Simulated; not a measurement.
**Zr2 (quintet): PBE, BLYP, r2SCAN, B97M-V, PBE0 over vertical spin and charge gaps, def2-QZVPP**

How well do these functionals follow the top wave-function level for Zr2 (quintet) over vertical spin and charge gaps?

Program: an electronic-structure code, Gaussian basis. Level of theory: def2-QZVPP, all electrons in the functionals. These are calculated values, not measurements.

Plan: PBE, BLYP, r2SCAN, B97M-V, PBE0, at charge 0, quintet; charge 0, triplet; charge 0, septet; charge 1, quartet; charge 1, sextet.

### 1 What is computed

The geometry is a PBE0/def2-TZVP stationary point (not a proven minimum). No spin-orbit coupling is included. Elements past krypton take def2 core potentials.

2 atoms, charge 0, spin multiplicity 5.

Atoms are counted from 1 here; the program's logs count them from 0.

Bond lengths: Zr1–Zr2 2.388 Å.

No dispersion term is added; B97M-V holds VV10 nonlocal correlation.

The geometry shown and the zero of energy belong to the point charge 0, quintet. The yardstick, UCCSD(T), and other wave-function levels (R restricted, U unrestricted, valence and pair active spaces) come from earlier runs.

### 2 PBE, charge 0, quintet

Contents of in.yaml:

```yaml
crystal:
  periodic: [false, false, false]
  atoms:
    - {symbol: Zr, position_ang: [0.000000, 0.000000, 0.000000]}
    - {symbol: Zr, position_ang: [0.000000, 0.000000, 2.387600]}
basis:
  gaussian: {orbitals: "def2-QZVPP.json"}
magnetization: {spin_polarized: true, initial_magnetization: 4}
hamiltonian: {xc: {name: PBE}}
output: {orbitals: {seedname: orbitals}}
```

Launch:

```console
$ dft run in.yaml --threads 2 --pin off --events-out ev --progress --plain --max-ram 24576MiB --backend cuda --devices 0, --max-vram 18GiB
```

Log:

```text
Functional definition: PBE
  name "PBE"
  cite "Perdew, Burke & Ernzerhof, Phys. Rev. Lett. 77, 3865 (1996) doi:10.1103/PhysRevLett.77.3865"
  parent pbe
  parameter kappa = 0.804
  parameter beta = 0.06672455060314922
  exchange = pbe_x(kappa = kappa, mu = beta*pi^2/3)
  correlation = pbe_c(beta = beta)
740 factors; their error is unknown
mean field evaluation 1: about -2545.0834 eV, gradient 4.1e1 eV
mean field evaluation 2: about -2460.7928 eV, gradient 9.1e1 eV
mean field evaluation 4: about -2554.5688 eV, gradient 1.2e1 eV
mean field evaluation 8: about -2555.8161 eV, gradient 3.0e0 eV
mean field evaluation 16: about -2555.8664 eV, gradient 3.3e-4 eV
mean field evaluation 32: about -2554.9211 eV, gradient 9.1e0 eV
mean field evaluation 64: about -2555.8664 eV, gradient 2.6e-6 eV
mean field evaluation 96: about -2555.6461 eV, gradient 7.6e-1 eV
mean field evaluation 128: about -2554.6520 eV, gradient 5.2e0 eV
mean field evaluation 160: about -2555.8651 eV, gradient 1.5e-1 eV
mean field evaluation 192: about -2555.6206 eV, gradient 5.5e-4 eV
mean field -2555.86644892 eV, -93.9263595693 hartree, gradient 2.1e-6 eV, S^2 6.014657; 9 other end points of the search recorded, 0 dependent functions left out
reference -2555.86648184 eV, -93.9263607791 hartree; 14, 10 occupied and 148, 152 virtual orbitals, 740 factors
Total energy: -2555.86648184 eV, -93.9263607791 hartree
```

Wall time 17 s (1 × H100 (card shared with other runs) with 2 threads of AMD EPYC 7R13, shared host); peak host memory 0.84 GiB.

From the report: ⟨S²⟩ of the determinant 6.015 (pure quintet: 6.00).

### 3 PBE, charge 0, triplet

in.yaml: that of step 2 with these lines changed.

```diff
@@ -7,3 +7,3 @@
   gaussian: {orbitals: "def2-QZVPP.json"}
-magnetization: {spin_polarized: true, initial_magnetization: 4}
+magnetization: {spin_polarized: true, initial_magnetization: 2}
 hamiltonian: {xc: {name: PBE}}
```

The command is unchanged.

Log, shortened:

```text
Functional definition: PBE
  name "PBE"
  cite "Perdew, Burke & Ernzerhof, Phys. Rev. Lett. 77, 3865 (1996) doi:10.1103/PhysRevLett.77.3865"
  parent pbe
[...]
740 factors; their error is unknown
[...]
mean field -2556.18861630 eV, -93.9381990022 hartree, gradient 3.8e-6 eV, S^2 2.002011; 14 other end points of the search recorded, 0 dependent functions left out
reference -2556.18864861 eV, -93.9382001895 hartree; 13, 11 occupied and 149, 151 virtual orbitals, 740 factors
Total energy: -2556.18864861 eV, -93.9382001895 hartree
```

Wall time 35 s (1 × H100 (card shared with other runs) with 2 threads of AMD EPYC 7R13, shared host); peak host memory 0.85 GiB.

From the report: ⟨S²⟩ of the determinant 2.002 (pure triplet: 2.00).

From charge 0, quintet: -31.1 kJ/mol.

### 4 PBE, charge 0, septet

in.yaml: that of step 3 with these lines changed.

```diff
@@ -7,3 +7,3 @@
   gaussian: {orbitals: "def2-QZVPP.json"}
-magnetization: {spin_polarized: true, initial_magnetization: 2}
+magnetization: {spin_polarized: true, initial_magnetization: 6}
 hamiltonian: {xc: {name: PBE}}
```

Same command.

Log, shortened:

```text
Functional definition: PBE
  name "PBE"
  cite "Perdew, Burke & Ernzerhof, Phys. Rev. Lett. 77, 3865 (1996) doi:10.1103/PhysRevLett.77.3865"
  parent pbe
[...]
740 factors; their error is unknown
[...]
mean field -2555.48463511 eV, -93.9123281707 hartree, gradient 7.2e-6 eV, S^2 12.008153; 17 other end points of the search recorded, 0 dependent functions left out
reference -2555.48467158 eV, -93.9123295107 hartree; 15, 9 occupied and 147, 153 virtual orbitals, 740 factors
Total energy: -2555.48467158 eV, -93.9123295107 hartree
```

Wall time 18 s (1 × H100 (card shared with other runs) with 2 threads of AMD EPYC 7R13, shared host); peak host memory 0.85 GiB.

From the report: ⟨S²⟩ of the determinant 12.008 (pure septet: 12.00).

From charge 0, quintet: +36.8 kJ/mol.

### 5 PBE, charge 1, quartet

in.yaml: that of step 4 with these lines changed.

```diff
@@ -7,3 +7,4 @@
   gaussian: {orbitals: "def2-QZVPP.json"}
-magnetization: {spin_polarized: true, initial_magnetization: 6}
+total_charge: 1
+magnetization: {spin_polarized: true, initial_magnetization: 3}
 hamiltonian: {xc: {name: PBE}}
```

The command is unchanged.

Log, shortened:

```text
Functional definition: PBE
  name "PBE"
  cite "Perdew, Burke & Ernzerhof, Phys. Rev. Lett. 77, 3865 (1996) doi:10.1103/PhysRevLett.77.3865"
  parent pbe
[...]
740 factors; their error is unknown
[...]
mean field -2550.25367087 eV, -93.7200937805 hartree, gradient 4.1e-6 eV, S^2 3.876347; 13 other end points of the search recorded, 0 dependent functions left out
reference -2550.25371132 eV, -93.7200952669 hartree; 13, 10 occupied and 149, 152 virtual orbitals, 740 factors
Total energy: -2550.25371132 eV, -93.7200952669 hartree
```

Wall time 25 s (1 × H100 (card shared with other runs) with 2 threads of AMD EPYC 7R13, shared host); peak host memory 0.84 GiB.

From the report: ⟨S²⟩ of the determinant 3.876 (pure quartet: 3.75).

From charge 0, quintet: +541.6 kJ/mol.

### 6 PBE, charge 1, sextet

in.yaml: that of step 5 with these lines changed.

```diff
@@ -8,3 +8,3 @@
 total_charge: 1
-magnetization: {spin_polarized: true, initial_magnetization: 3}
+magnetization: {spin_polarized: true, initial_magnetization: 5}
 hamiltonian: {xc: {name: PBE}}
```

The command is unchanged.

Log, shortened:

```text
Functional definition: PBE
  name "PBE"
  cite "Perdew, Burke & Ernzerhof, Phys. Rev. Lett. 77, 3865 (1996) doi:10.1103/PhysRevLett.77.3865"
  parent pbe
[...]
740 factors; their error is unknown
[...]
mean field -2550.06226764 eV, -93.7130598416 hartree, gradient 4.4e-6 eV, S^2 8.753405; 17 other end points of the search recorded, 0 dependent functions left out
reference -2550.06231003 eV, -93.7130613991 hartree; 14, 9 occupied and 148, 153 virtual orbitals, 740 factors
Total energy: -2550.06231003 eV, -93.7130613991 hartree
```

Run time: 34 s. Hardware: 1 × H100 (card shared with other runs) with 2 threads of AMD EPYC 7R13, shared host; peak host memory 0.84 GiB.

From the report: ⟨S²⟩ of the determinant 8.753 (pure sextet: 8.75).

From charge 0, quintet: +560.0 kJ/mol.

### 7 BLYP, charge 0, quintet

Contents of in.yaml:

```yaml
crystal:
  periodic: [false, false, false]
  atoms:
    - {symbol: Zr, position_ang: [0.000000, 0.000000, 0.000000]}
    - {symbol: Zr, position_ang: [0.000000, 0.000000, 2.387600]}
basis:
  gaussian: {orbitals: "def2-QZVPP.json"}
magnetization: {spin_polarized: true, initial_magnetization: 4}
hamiltonian: {xc: {name: BLYP}}
```

Launched as before.

Log, shortened:

```text
Functional definition: BLYP
  name "BLYP"
  cite "Becke, Phys. Rev. A 38, 3098 (1988) doi:10.1103/PhysRevA.38.3098"
  cite "Lee, Yang & Parr, Phys. Rev. B 37, 785 (1988) doi:10.1103/PhysRevB.37.785"
[...]
740 factors; their error is unknown
[...]
mean field -2553.60280013 eV, -93.8431720108 hartree, gradient 2.1e-6 eV, S^2 6.009798; 16 other end points of the search recorded, 0 dependent functions left out
reference -2553.60302544 eV, -93.8431802905 hartree; 14, 10 occupied and 148, 152 virtual orbitals, 740 factors
Total energy: -2553.60302544 eV, -93.8431802905 hartree
```

Run time: 40 s. Hardware: 1 × H100 (card shared with other runs) with 2 threads of AMD EPYC 7R13, shared host; peak host memory 0.84 GiB.

From the report: ⟨S²⟩ of the determinant 6.010 (pure quintet: 6.00).

### 8 BLYP, charge 0, triplet

in.yaml: that of step 7 with these lines changed.

```diff
@@ -7,3 +7,3 @@
   gaussian: {orbitals: "def2-QZVPP.json"}
-magnetization: {spin_polarized: true, initial_magnetization: 4}
+magnetization: {spin_polarized: true, initial_magnetization: 2}
 hamiltonian: {xc: {name: BLYP}}
```

The command is unchanged.

Log, shortened:

```text
Functional definition: BLYP
  name "BLYP"
  cite "Becke, Phys. Rev. A 38, 3098 (1988) doi:10.1103/PhysRevA.38.3098"
  cite "Lee, Yang & Parr, Phys. Rev. B 37, 785 (1988) doi:10.1103/PhysRevB.37.785"
[...]
740 factors; their error is unknown
[...]
mean field -2554.03748320 eV, -93.8591463187 hartree, gradient 9.4e-6 eV, S^2 2.001759; 12 other end points of the search recorded, 0 dependent functions left out
reference -2554.03770918 eV, -93.8591546235 hartree; 13, 11 occupied and 149, 151 virtual orbitals, 740 factors
Total energy: -2554.03770918 eV, -93.8591546235 hartree
```

It took 23 s on 1 × H100 (card shared with other runs) with 2 threads of AMD EPYC 7R13, shared host; peak host memory 0.84 GiB.

From the report: ⟨S²⟩ of the determinant 2.002 (pure triplet: 2.00).

From charge 0, quintet: -41.9 kJ/mol.

### 9 BLYP, charge 0, septet

in.yaml: that of step 8 with these lines changed.

```diff
@@ -7,3 +7,3 @@
   gaussian: {orbitals: "def2-QZVPP.json"}
-magnetization: {spin_polarized: true, initial_magnetization: 2}
+magnetization: {spin_polarized: true, initial_magnetization: 6}
 hamiltonian: {xc: {name: BLYP}}
```

The command is unchanged.

Log, shortened:

```text
Functional definition: BLYP
  name "BLYP"
  cite "Becke, Phys. Rev. A 38, 3098 (1988) doi:10.1103/PhysRevA.38.3098"
  cite "Lee, Yang & Parr, Phys. Rev. B 37, 785 (1988) doi:10.1103/PhysRevB.37.785"
[...]
740 factors; their error is unknown
[...]
mean field -2553.06954178 eV, -93.8235751278 hartree, gradient 1.7e-7 eV, S^2 12.009200; 9 other end points of the search recorded, 0 dependent functions left out
reference -2553.06977073 eV, -93.8235835414 hartree; 15, 9 occupied and 147, 153 virtual orbitals, 740 factors
Total energy: -2553.06977073 eV, -93.8235835414 hartree
```

Run time: 14 s. Hardware: 1 × H100 (card shared with other runs) with 2 threads of AMD EPYC 7R13, shared host; peak host memory 0.83 GiB.

From the report: ⟨S²⟩ of the determinant 12.009 (pure septet: 12.00).

From charge 0, quintet: +51.5 kJ/mol.

### 10 BLYP, charge 1, quartet

in.yaml: that of step 9 with these lines changed.

```diff
@@ -7,3 +7,4 @@
   gaussian: {orbitals: "def2-QZVPP.json"}
-magnetization: {spin_polarized: true, initial_magnetization: 6}
+total_charge: 1
+magnetization: {spin_polarized: true, initial_magnetization: 3}
 hamiltonian: {xc: {name: BLYP}}
```

The command is unchanged.

Log, shortened:

```text
Functional definition: BLYP
  name "BLYP"
  cite "Becke, Phys. Rev. A 38, 3098 (1988) doi:10.1103/PhysRevA.38.3098"
  cite "Lee, Yang & Parr, Phys. Rev. B 37, 785 (1988) doi:10.1103/PhysRevB.37.785"
[...]
740 factors; their error is unknown
[...]
mean field -2548.13583326 eV, -93.6422646838 hartree, gradient 4.4e-6 eV, S^2 3.843988; 10 other end points of the search recorded, 0 dependent functions left out
reference -2548.13607951 eV, -93.6422737333 hartree; 13, 10 occupied and 149, 152 virtual orbitals, 740 factors
Total energy: -2548.13607951 eV, -93.6422737333 hartree
```

Run time: 19 s. Hardware: 1 × H100 (card shared with other runs) with 2 threads of AMD EPYC 7R13, shared host; peak host memory 0.84 GiB.

From the report: ⟨S²⟩ of the determinant 3.844 (pure quartet: 3.75).

From charge 0, quintet: +527.5 kJ/mol.

### 11 BLYP, charge 1, sextet

in.yaml: that of step 10 with these lines changed.

```diff
@@ -8,3 +8,3 @@
 total_charge: 1
-magnetization: {spin_polarized: true, initial_magnetization: 3}
+magnetization: {spin_polarized: true, initial_magnetization: 5}
 hamiltonian: {xc: {name: BLYP}}
```

The command is unchanged.

Log, shortened:

```text
Functional definition: BLYP
  name "BLYP"
  cite "Becke, Phys. Rev. A 38, 3098 (1988) doi:10.1103/PhysRevA.38.3098"
  cite "Lee, Yang & Parr, Phys. Rev. B 37, 785 (1988) doi:10.1103/PhysRevB.37.785"
[...]
740 factors; their error is unknown
[...]
mean field -2547.72576432 eV, -93.6271949283 hartree, gradient 3.5e-6 eV, S^2 8.754969; 13 other end points of the search recorded, 0 dependent functions left out
reference -2547.72601180 eV, -93.6272040230 hartree; 14, 9 occupied and 148, 153 virtual orbitals, 740 factors
Total energy: -2547.72601180 eV, -93.6272040230 hartree
```

It took 28 s on 1 × H100 (card shared with other runs) with 2 threads of AMD EPYC 7R13, shared host; peak host memory 0.84 GiB.

From the report: ⟨S²⟩ of the determinant 8.755 (pure sextet: 8.75).

From charge 0, quintet: +567.0 kJ/mol.

### 12 r2SCAN, charge 0, quintet

Contents of in.yaml:

```yaml
crystal:
  periodic: [false, false, false]
  atoms:
    - {symbol: Zr, position_ang: [0.000000, 0.000000, 0.000000]}
    - {symbol: Zr, position_ang: [0.000000, 0.000000, 2.387600]}
basis:
  gaussian: {orbitals: "def2-QZVPP.json"}
magnetization: {spin_polarized: true, initial_magnetization: 4}
hamiltonian: {xc: {name: r2SCAN}}
```

The command is unchanged.

Log, shortened:

```text
Functional definition: r2SCAN
  name "r2SCAN"
  cite "Furness, Kaplan, Ning, Perdew & Sun, J. Phys. Chem. Lett. 11, 8208 (2020) doi:10.1021/acs.jpclett.0c02405"
  cite "Furness, Kaplan, Ning, Perdew & Sun, J. Phys. Chem. Lett. 11, 9248 (2020) doi:10.1021/acs.jpclett.0c03077"
  parent r2scan
[...]
740 factors; their error is unknown
[...]
mean field -2555.91517238 eV, -93.9281501236 hartree, gradient 3.1e-6 eV, S^2 6.358820; 14 other end points of the search recorded, 0 dependent functions left out
reference -2555.91520440 eV, -93.9281513002 hartree; 14, 10 occupied and 148, 152 virtual orbitals, 740 factors
Total energy: -2555.91520440 eV, -93.9281513002 hartree
```

Run time: 25 s. Hardware: 1 × H100 (card shared with other runs) with 2 threads of AMD EPYC 7R13, shared host; peak host memory 0.93 GiB.

From the report: ⟨S²⟩ of the determinant 6.359 (pure quintet: 6.00).

### 13 r2SCAN, charge 0, triplet

in.yaml: that of step 12 with these lines changed.

```diff
@@ -7,3 +7,3 @@
   gaussian: {orbitals: "def2-QZVPP.json"}
-magnetization: {spin_polarized: true, initial_magnetization: 4}
+magnetization: {spin_polarized: true, initial_magnetization: 2}
 hamiltonian: {xc: {name: r2SCAN}}
```

Same command.

Log, shortened:

```text
Functional definition: r2SCAN
  name "r2SCAN"
  cite "Furness, Kaplan, Ning, Perdew & Sun, J. Phys. Chem. Lett. 11, 8208 (2020) doi:10.1021/acs.jpclett.0c02405"
  cite "Furness, Kaplan, Ning, Perdew & Sun, J. Phys. Chem. Lett. 11, 9248 (2020) doi:10.1021/acs.jpclett.0c03077"
  parent r2scan
[...]
740 factors; their error is unknown
[...]
mean field -2556.12704551 eV, -93.9359363174 hartree, gradient 6.1e-6 eV, S^2 2.263286; 26 other end points of the search recorded, 0 dependent functions left out
reference -2556.12707698 eV, -93.9359374738 hartree; 13, 11 occupied and 149, 151 virtual orbitals, 740 factors
Total energy: -2556.12707698 eV, -93.9359374738 hartree
```

Wall time 47 s (1 × H100 (card shared with other runs) with 2 threads of AMD EPYC 7R13, shared host); peak host memory 0.91 GiB.

From the report: ⟨S²⟩ of the determinant 2.263 (pure triplet: 2.00).

From charge 0, quintet: -20.4 kJ/mol.

### 14 r2SCAN, charge 0, septet

in.yaml: that of step 13 with these lines changed.

```diff
@@ -7,3 +7,3 @@
   gaussian: {orbitals: "def2-QZVPP.json"}
-magnetization: {spin_polarized: true, initial_magnetization: 2}
+magnetization: {spin_polarized: true, initial_magnetization: 6}
 hamiltonian: {xc: {name: r2SCAN}}
```

Same command.

Log, shortened:

```text
Functional definition: r2SCAN
  name "r2SCAN"
  cite "Furness, Kaplan, Ning, Perdew & Sun, J. Phys. Chem. Lett. 11, 8208 (2020) doi:10.1021/acs.jpclett.0c02405"
  cite "Furness, Kaplan, Ning, Perdew & Sun, J. Phys. Chem. Lett. 11, 9248 (2020) doi:10.1021/acs.jpclett.0c03077"
  parent r2scan
[...]
740 factors; their error is unknown
[...]
mean field -2555.70235452 eV, -93.9203292112 hartree, gradient 2.9e-6 eV, S^2 12.025230; 21 other end points of the search recorded, 0 dependent functions left out
reference -2555.70239226 eV, -93.9203305984 hartree; 15, 9 occupied and 147, 153 virtual orbitals, 740 factors
Total energy: -2555.70239226 eV, -93.9203305984 hartree
```

Run time: 25 s. Hardware: 1 × H100 (card shared with other runs) with 2 threads of AMD EPYC 7R13, shared host; peak host memory 0.91 GiB.

From the report: ⟨S²⟩ of the determinant 12.025 (pure septet: 12.00).

From charge 0, quintet: +20.5 kJ/mol.

### 15 r2SCAN, charge 1, quartet

in.yaml: that of step 14 with these lines changed.

```diff
@@ -7,3 +7,4 @@
   gaussian: {orbitals: "def2-QZVPP.json"}
-magnetization: {spin_polarized: true, initial_magnetization: 6}
+total_charge: 1
+magnetization: {spin_polarized: true, initial_magnetization: 3}
 hamiltonian: {xc: {name: r2SCAN}}
```

Same command.

Log, shortened:

```text
Functional definition: r2SCAN
  name "r2SCAN"
  cite "Furness, Kaplan, Ning, Perdew & Sun, J. Phys. Chem. Lett. 11, 8208 (2020) doi:10.1021/acs.jpclett.0c02405"
  cite "Furness, Kaplan, Ning, Perdew & Sun, J. Phys. Chem. Lett. 11, 9248 (2020) doi:10.1021/acs.jpclett.0c03077"
  parent r2scan
[...]
740 factors; their error is unknown
[...]
mean field -2550.47010489 eV, -93.7280475840 hartree, gradient 2.8e-6 eV, S^2 4.070091; 14 other end points of the search recorded, 0 dependent functions left out
reference -2550.47013113 eV, -93.7280485482 hartree; 13, 10 occupied and 149, 152 virtual orbitals, 740 factors
Total energy: -2550.47013113 eV, -93.7280485482 hartree
```

Run time: 29 s. Hardware: 1 × H100 (card shared with other runs) with 2 threads of AMD EPYC 7R13, shared host; peak host memory 0.91 GiB.

From the report: ⟨S²⟩ of the determinant 4.070 (pure quartet: 3.75).

From charge 0, quintet: +525.4 kJ/mol.

### 16 r2SCAN, charge 1, sextet

in.yaml: that of step 15 with these lines changed.

```diff
@@ -8,3 +8,3 @@
 total_charge: 1
-magnetization: {spin_polarized: true, initial_magnetization: 3}
+magnetization: {spin_polarized: true, initial_magnetization: 5}
 hamiltonian: {xc: {name: r2SCAN}}
```

Same command.

Log, shortened:

```text
Functional definition: r2SCAN
  name "r2SCAN"
  cite "Furness, Kaplan, Ning, Perdew & Sun, J. Phys. Chem. Lett. 11, 8208 (2020) doi:10.1021/acs.jpclett.0c02405"
  cite "Furness, Kaplan, Ning, Perdew & Sun, J. Phys. Chem. Lett. 11, 9248 (2020) doi:10.1021/acs.jpclett.0c03077"
  parent r2scan
[...]
740 factors; their error is unknown
[...]
mean field -2550.38288430 eV, -93.7248422865 hartree, gradient 2.5e-6 eV, S^2 8.770522; 27 other end points of the search recorded, 0 dependent functions left out
reference -2550.38291142 eV, -93.7248432830 hartree; 14, 9 occupied and 148, 153 virtual orbitals, 740 factors
Total energy: -2550.38291142 eV, -93.7248432830 hartree
```

Wall time 67 s (1 × H100 (card shared with other runs) with 2 threads of AMD EPYC 7R13, shared host); peak host memory 0.91 GiB.

From the report: ⟨S²⟩ of the determinant 8.771 (pure sextet: 8.75).

From charge 0, quintet: +533.8 kJ/mol.

### 17 B97M-V, charge 0, quintet

Contents of in.yaml:

```yaml
crystal:
  periodic: [false, false, false]
  atoms:
    - {symbol: Zr, position_ang: [0.000000, 0.000000, 0.000000]}
    - {symbol: Zr, position_ang: [0.000000, 0.000000, 2.387600]}
basis:
  gaussian: {orbitals: "def2-QZVPP.json"}
magnetization: {spin_polarized: true, initial_magnetization: 4}
hamiltonian: {xc: {name: B97M-V}}
```

Launched as before.

Log, shortened:

```text
Functional definition: B97M-V
  name "B97M-V"
  cite "Mardirossian & Head-Gordon, J. Chem. Phys. 142, 074111 (2015) doi:10.1063/1.4907719"
  cite "Becke, J. Chem. Phys. 107, 8554 (1997) doi:10.1063/1.475007"
  cite "Vydrov & Van Voorhis, J. Chem. Phys. 133, 244103 (2010) doi:10.1063/1.3521275"
  # Of w^i u^j: cxij and so on, Table III.
[...]
  gx(w, u) = cx00 + cx01*u + cx02*u^2 + (cx10 + cx11*u)*w
  gss(w, u) = css00 + css02*u^2 + css10*w + (css32*w^3 + css42*w^4)*u^2
  gos(w, u) = cos00 + cos01*u + cos03*u^3 + cos10*w + cos32*w^3*u^2
[...]
      + integral(e_c_pw_mod_opposite_spin*gos(b97_w_opposite, b97_u_opposite)) + vv10(b, c)
740 factors; their error is unknown
[...]
mean field -2555.21344202 eV, -93.9023620084 hartree, gradient 1.8e-6 eV, S^2 6.014571; 13 other end points of the search recorded, 0 dependent functions left out
reference -2555.21349108 eV, -93.9023638114 hartree; 14, 10 occupied and 148, 152 virtual orbitals, 740 factors
Total energy: -2555.21349108 eV, -93.9023638114 hartree
```

Run time: 25 s. Hardware: 1 × H100 (card shared with other runs) with 2 threads of AMD EPYC 7R13, shared host; peak host memory 1.1 GiB.

From the report: ⟨S²⟩ of the determinant 6.015 (pure quintet: 6.00).

(Part 1 of 2 ends here.)
